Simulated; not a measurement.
**InO₂ (quartet): correlated methods under varied settings at a displaced geometry (v2)**

Aim: run InO₂ (quartet) at one geometry under a spread of methods and options, and see what each costs and gives.

Computed with an electronic-structure code, Gaussian basis. Level: the settings change from run to run.

49 further runs of the same task are left out: 12 for a known fault of the program, 20 that didn't finish, 17 set aside as unsound or not needed.

## Step 1: What is computed

The geometry is a PBE0/def2-TZVP stationary point (not a proven minimum) with its atoms shifted at random (size 0.100 Å). No spin-orbit coupling is included. Elements past krypton take def2 core potentials.

3 atoms, charge 0, spin multiplicity 4.

Atoms are counted from 1 here; the program's logs count them from 0.

Bond lengths: In1–O2 2.056 Å, In1–O3 2.046 Å. Angles: O2–In1–O3 112.6°.

## Step 2: HF/def2-SVP

File in.yaml:

```yaml
crystal:
  periodic: [false, false, false]
  atoms:
    - {symbol: In, position_ang: [0.027585, -0.246678, -0.001635]}
    - {symbol: O, position_ang: [-0.137289, 0.901341, -1.699763]}
    - {symbol: O, position_ang: [-0.060669, 0.868917, 1.711499]}
basis:
  gaussian: {orbitals: def2-SVP}
magnetization: {spin_polarized: true, initial_magnetization: 3}
hamiltonian: {xc: hf}
accuracy: high
output: {forces: true, orbitals: {seedname: orbitals}}
```

On the command line:

```sh
dft run in.yaml --threads 1 --pin off --events-out ev --progress --plain --max-ram 2393MiB
```

Standard output (excerpt; [...] marks lines left out):

```text
Functional definition: HF
  name "HF"
  cite "Fock, Z. Phys. 61, 126 (1930) doi:10.1007/BF01340294"
  parent pbe
[...]
1171 factors; integrals over basis functions are off by at most 2.8e-9 eV
[...]
mean field -9216.73761902 eV, -338.7088601700 hartree, gradient 1.3e-8 eV, S^2 3.800088; 9 other end points of the search recorded, 0 dependent functions left out
[...]
reference -9216.73761902 eV, -338.7088601700 hartree; 20, 17 occupied and 34, 37 virtual orbitals, 1171 factors
Total energy: -9216.73761902 eV, -338.7088601700 hartree
Atom 0 at     0.027585    -0.246678    -0.001635 Å, force     0.008655    -0.102111    -0.129826 eV/Å
Atom 1 at    -0.137289     0.901341    -1.699763 Å, force    -0.000958     0.008810     0.001347 eV/Å
Atom 2 at    -0.060669     0.868917     1.711499 Å, force    -0.007698     0.093301     0.128480 eV/Å
Dipole moment:     0.082171    -0.734372    -0.002510 e Å
```

It took 8.5 s on 1 thread of Arm Neoverse V1, shared host.

From the report: ⟨S²⟩ of the determinant 3.800 (pure quartet: 3.75).

## Step 3: MP2 on ROHF/def2-SVP

File in.yaml:

```yaml
crystal:
  periodic: [false, false, false]
  atoms:
    - {symbol: In, position_ang: [0.027585, -0.246678, -0.001635]}
    - {symbol: O, position_ang: [-0.137289, 0.901341, -1.699763]}
    - {symbol: O, position_ang: [-0.060669, 0.868917, 1.711499]}
basis:
  gaussian: {orbitals: def2-SVP, point_charges: [{charge: -1.00, position_ang: [3.798, -0.329, -0.075]}]}
magnetization: {spin_polarized: false, initial_magnetization: 3}
correlation: {method: mp2, electrons: outside_noble_gas}
scf: {lower_state_search: light}
```

Same command.

Standard output (excerpt; [...] marks lines left out):

```text
Functional definition: HF
  name "HF"
  cite "Fock, Z. Phys. 61, 126 (1930) doi:10.1007/BF01340294"
  parent pbe
[...]
591 factors; integrals over basis functions are off by at most 2.4e-4 eV
[...]
mean field -9217.12371899 eV, -338.7230490821 hartree, gradient 2.2e-9 eV, S^2 3.750000; 11 other end points of the search recorded, 0 dependent functions left out
[...]
11 core orbitals not correlated, not the lowest: weight in the atoms' cores, before any rotation towards them, 0.597 or more for the frozen orbitals, at most 0.393 for the correlated occupied ones
reference -9217.12371899 eV, -338.7230490821 hartree; 9, 6 occupied and 34, 37 virtual orbitals, 591 factors
second order -8.70727104 eV of doubles, -0.17358593 eV of singles
Total energy: -9226.00457596 eV, -339.0494145562 hartree
```

Run time: 11 s. Hardware: 1 thread of Arm Neoverse V1, shared host.

## Step 4: BCCD on ROHF/def2-SVP

File in.yaml:

```yaml
crystal:
  periodic: [false, false, false]
  atoms:
    - {symbol: In, position_ang: [0.027585, -0.246678, -0.001635]}
    - {symbol: O, position_ang: [-0.137289, 0.901341, -1.699763]}
    - {symbol: O, position_ang: [-0.060669, 0.868917, 1.711499]}
basis:
  gaussian: {orbitals: def2-SVP}
magnetization: {spin_polarized: false, initial_magnetization: 3}
correlation: {method: bccd, electrons: outside_noble_gas, diis_vectors: 1}
output: {forces: true}
```

The command is unchanged.

Standard output (excerpt; [...] marks lines left out):

```text
Functional definition: HF
  name "HF"
  cite "Fock, Z. Phys. 61, 126 (1930) doi:10.1007/BF01340294"
  parent pbe
[...]
591 factors; integrals over basis functions are off by at most 2.4e-4 eV
[...]
mean field -9216.38527139 eV, -338.6959116332 hartree, gradient 2.8e-6 eV, S^2 3.750000; 17 other end points of the search recorded, 0 dependent functions left out
[...]
determinant -9216.38527139 eV, -338.6959116332 hartree, with singles and doubles -9226.06079244 eV, -339.0514804736 hartree
determinant -9216.30575843 eV, -338.6929895858 hartree, with singles and doubles -9226.00155920 eV, -339.0493036921 hartree
determinant -9216.30396657 eV, -338.6929237363 hartree, with singles and doubles -9225.99965272 eV, -339.0492336302 hartree
determinant -9216.18215894 eV, -338.6884473884 hartree, with singles and doubles -9225.85279824 eV, -339.0438368275 hartree
[...]
determinant -9216.18215894 eV, -338.6884473884 hartree, with singles and doubles -9225.85867444 eV, -339.0440527742 hartree
11 core orbitals not correlated, not the lowest: weight in the atoms' cores, before any rotation towards them, 0.573 or more for the frozen orbitals, at most 0.416 for the correlated occupied ones
reference -9216.38527139 eV, -338.6959116332 hartree; 9, 6 occupied and 34, 37 virtual orbitals, 591 factors
second order -8.79882960 eV of doubles, -0.17912361 eV of singles
cycle   1  -9.64710797 eV  change    3.4e-2 eV  update   2.0e-2
[...]
cycle  31  -9.65109664 eV  change    1.3e-9 eV  update   2.8e-8
[...]
Total energy: -9226.03636803 eV, -339.0505828931 hartree
Atom 0 at     0.027585    -0.246678    -0.001635 Å, force     0.052534    -0.496595    -0.143388 eV/Å
Atom 1 at    -0.137289     0.901341    -1.699763 Å, force    -0.029194     0.205257    -0.290336 eV/Å
Atom 2 at    -0.060669     0.868917     1.711499 Å, force    -0.023340     0.291338     0.433724 eV/Å
Dipole moment:     0.069412    -0.620165    -0.001183 e Å
```

Wall time 47 s (1 thread of Arm Neoverse V1, shared host); peak memory 0.27 GiB.

From the report: correlation -9.6511 eV; largest double amplitude 0.03.

## Step 5: MP2 on ROHF/def2-SVP

Changes to in.yaml since step 4:

```diff
@@ -9,3 +9,4 @@
 magnetization: {spin_polarized: false, initial_magnetization: 3}
-correlation: {method: bccd, electrons: outside_noble_gas, diis_vectors: 1}
+correlation: {method: mp2, electrons: valence}
+accuracy: high
 output: {forces: true}
```

The command is unchanged.

Standard output (excerpt; [...] marks lines left out):

```text
Functional definition: HF
  name "HF"
  cite "Fock, Z. Phys. 61, 126 (1930) doi:10.1007/BF01340294"
  parent pbe
[...]
1171 factors; integrals over basis functions are off by at most 2.8e-9 eV
[...]
mean field -9216.38564157 eV, -338.6959252372 hartree, gradient 1.3e-8 eV, S^2 3.750000; 16 other end points of the search recorded, 0 dependent functions left out
[...]
6 core orbitals not correlated: weight in the atoms' cores, before any rotation towards them, 1.000 or more for the frozen orbitals, at most 0.000 for the correlated occupied ones
reference -9216.38564157 eV, -338.6959252372 hartree; 14, 11 occupied and 34, 37 virtual orbitals, 1171 factors
second order -9.45391338 eV of doubles, -0.18792036 eV of singles
[...]
Total energy: -9226.02747532 eV, -339.0502560918 hartree
Atom 0 at     0.027585    -0.246678    -0.001635 Å, force     0.025283    -0.252982    -0.142211 eV/Å
Atom 1 at    -0.137289     0.901341    -1.699763 Å, force    -0.011551     0.081612    -0.112792 eV/Å
Atom 2 at    -0.060669     0.868917     1.711499 Å, force    -0.013732     0.171370     0.255003 eV/Å
Dipole moment:     0.068676    -0.613441    -0.000413 e Å
```

It took 16 s on 1 thread of Arm Neoverse V1, shared host.

## Step 6: CCSD on ROHF/def2-SVP

Changes to in.yaml since step 5:

```diff
@@ -9,4 +9,3 @@
 magnetization: {spin_polarized: false, initial_magnetization: 3}
-correlation: {method: mp2, electrons: valence}
-accuracy: high
-output: {forces: true}
+correlation: {method: ccsd, electrons: outside_noble_gas}
+scf: {lower_state_search: light}
```

Same command.

Standard output (excerpt; [...] marks lines left out):

```text
Functional definition: HF
  name "HF"
  cite "Fock, Z. Phys. 61, 126 (1930) doi:10.1007/BF01340294"
  parent pbe
[...]
591 factors; integrals over basis functions are off by at most 2.4e-4 eV
[...]
mean field -9216.38527139 eV, -338.6959116332 hartree, gradient 2.8e-6 eV, S^2 3.750000; 17 other end points of the search recorded, 0 dependent functions left out
[...]
determinant -9216.38527139 eV, -338.6959116332 hartree, with singles and doubles -9226.06079244 eV, -339.0514804736 hartree
determinant -9216.30575843 eV, -338.6929895858 hartree, with singles and doubles -9226.00155920 eV, -339.0493036921 hartree
determinant -9216.30396657 eV, -338.6929237363 hartree, with singles and doubles -9225.99965272 eV, -339.0492336302 hartree
determinant -9216.18215894 eV, -338.6884473884 hartree, with singles and doubles -9225.85279824 eV, -339.0438368275 hartree
determinant -9213.11479506 eV, -338.5757238450 hartree, with singles and doubles -9222.58546270 eV, -338.9237644611 hartree
determinant -9216.38527139 eV, -338.6959116332 hartree, with singles and doubles -9226.06664907 eV, -339.0516957007 hartree
determinant -9216.30575843 eV, -338.6929895858 hartree, with singles and doubles -9226.00941515 eV, -339.0495923929 hartree
determinant -9216.30396657 eV, -338.6929237363 hartree, with singles and doubles -9226.00742823 eV, -339.0495193750 hartree
determinant -9216.18215894 eV, -338.6884473884 hartree, with singles and doubles -9225.85867444 eV, -339.0440527742 hartree
11 core orbitals not correlated, not the lowest: weight in the atoms' cores, before any rotation towards them, 0.573 or more for the frozen orbitals, at most 0.416 for the correlated occupied ones
reference -9216.38527139 eV, -338.6959116332 hartree; 9, 6 occupied and 34, 37 virtual orbitals, 591 factors
second order -8.79882960 eV of doubles, -0.17912361 eV of singles
cycle   1  -9.68137716 eV  change    5.2e-7 eV  update   3.7e-6
Total energy: -9226.06664854 eV, -339.0516956814 hartree
```

It took 23 s on 1 thread of Arm Neoverse V1, shared host.

From the report: correlation -9.6814 eV; T1 0.034; largest double amplitude 0.03.

## Step 7: All runs side by side

Where basis and cores are those of an earlier UCCSDT(Q)/def2-SVP run (-9226.3723 eV), and the state is the same kind, the miss against it is given.

| level | correlated | functions | energy (eV) | from UCCSDT(Q) (meV) | time |
| --- | --- | --- | --- | --- | --- |
| HF/def2-SVP |  | 54 | -9216.7376 | 9634.7 | 8.5 s |
| MP2 on ROHF/def2-SVP (beside a point charge) | outside noble gas | 54 | -9226.0046 |  | 11 s |
| BCCD on ROHF/def2-SVP | outside noble gas | 54 | -9226.0364 | 335.9 | 47 s |
| MP2 on ROHF/def2-SVP | valence | 54 | -9226.0275 |  | 16 s |
| CCSD on ROHF/def2-SVP | outside noble gas | 54 | -9226.0666 | 305.7 | 23 s |

## Step 8: Outcome

| quantity | value |
| --- | --- |
| runs | 5 |
| quickest | HF/def2-SVP, 8.5 s |
| slowest | BCCD on ROHF/def2-SVP, 47 s |

**Reading.** Total energies in different bases, with other cores or another treatment of relativity can't be set against each other. BCCD on ROHF/def2-SVP took 5 times as long as HF/def2-SVP; the jobs differ in more than the method. Among the correlated runs with a miss given, it spans +306 to +336 meV. Hartree-Fock, CASSCF and CASCI lack dynamic correlation by design.
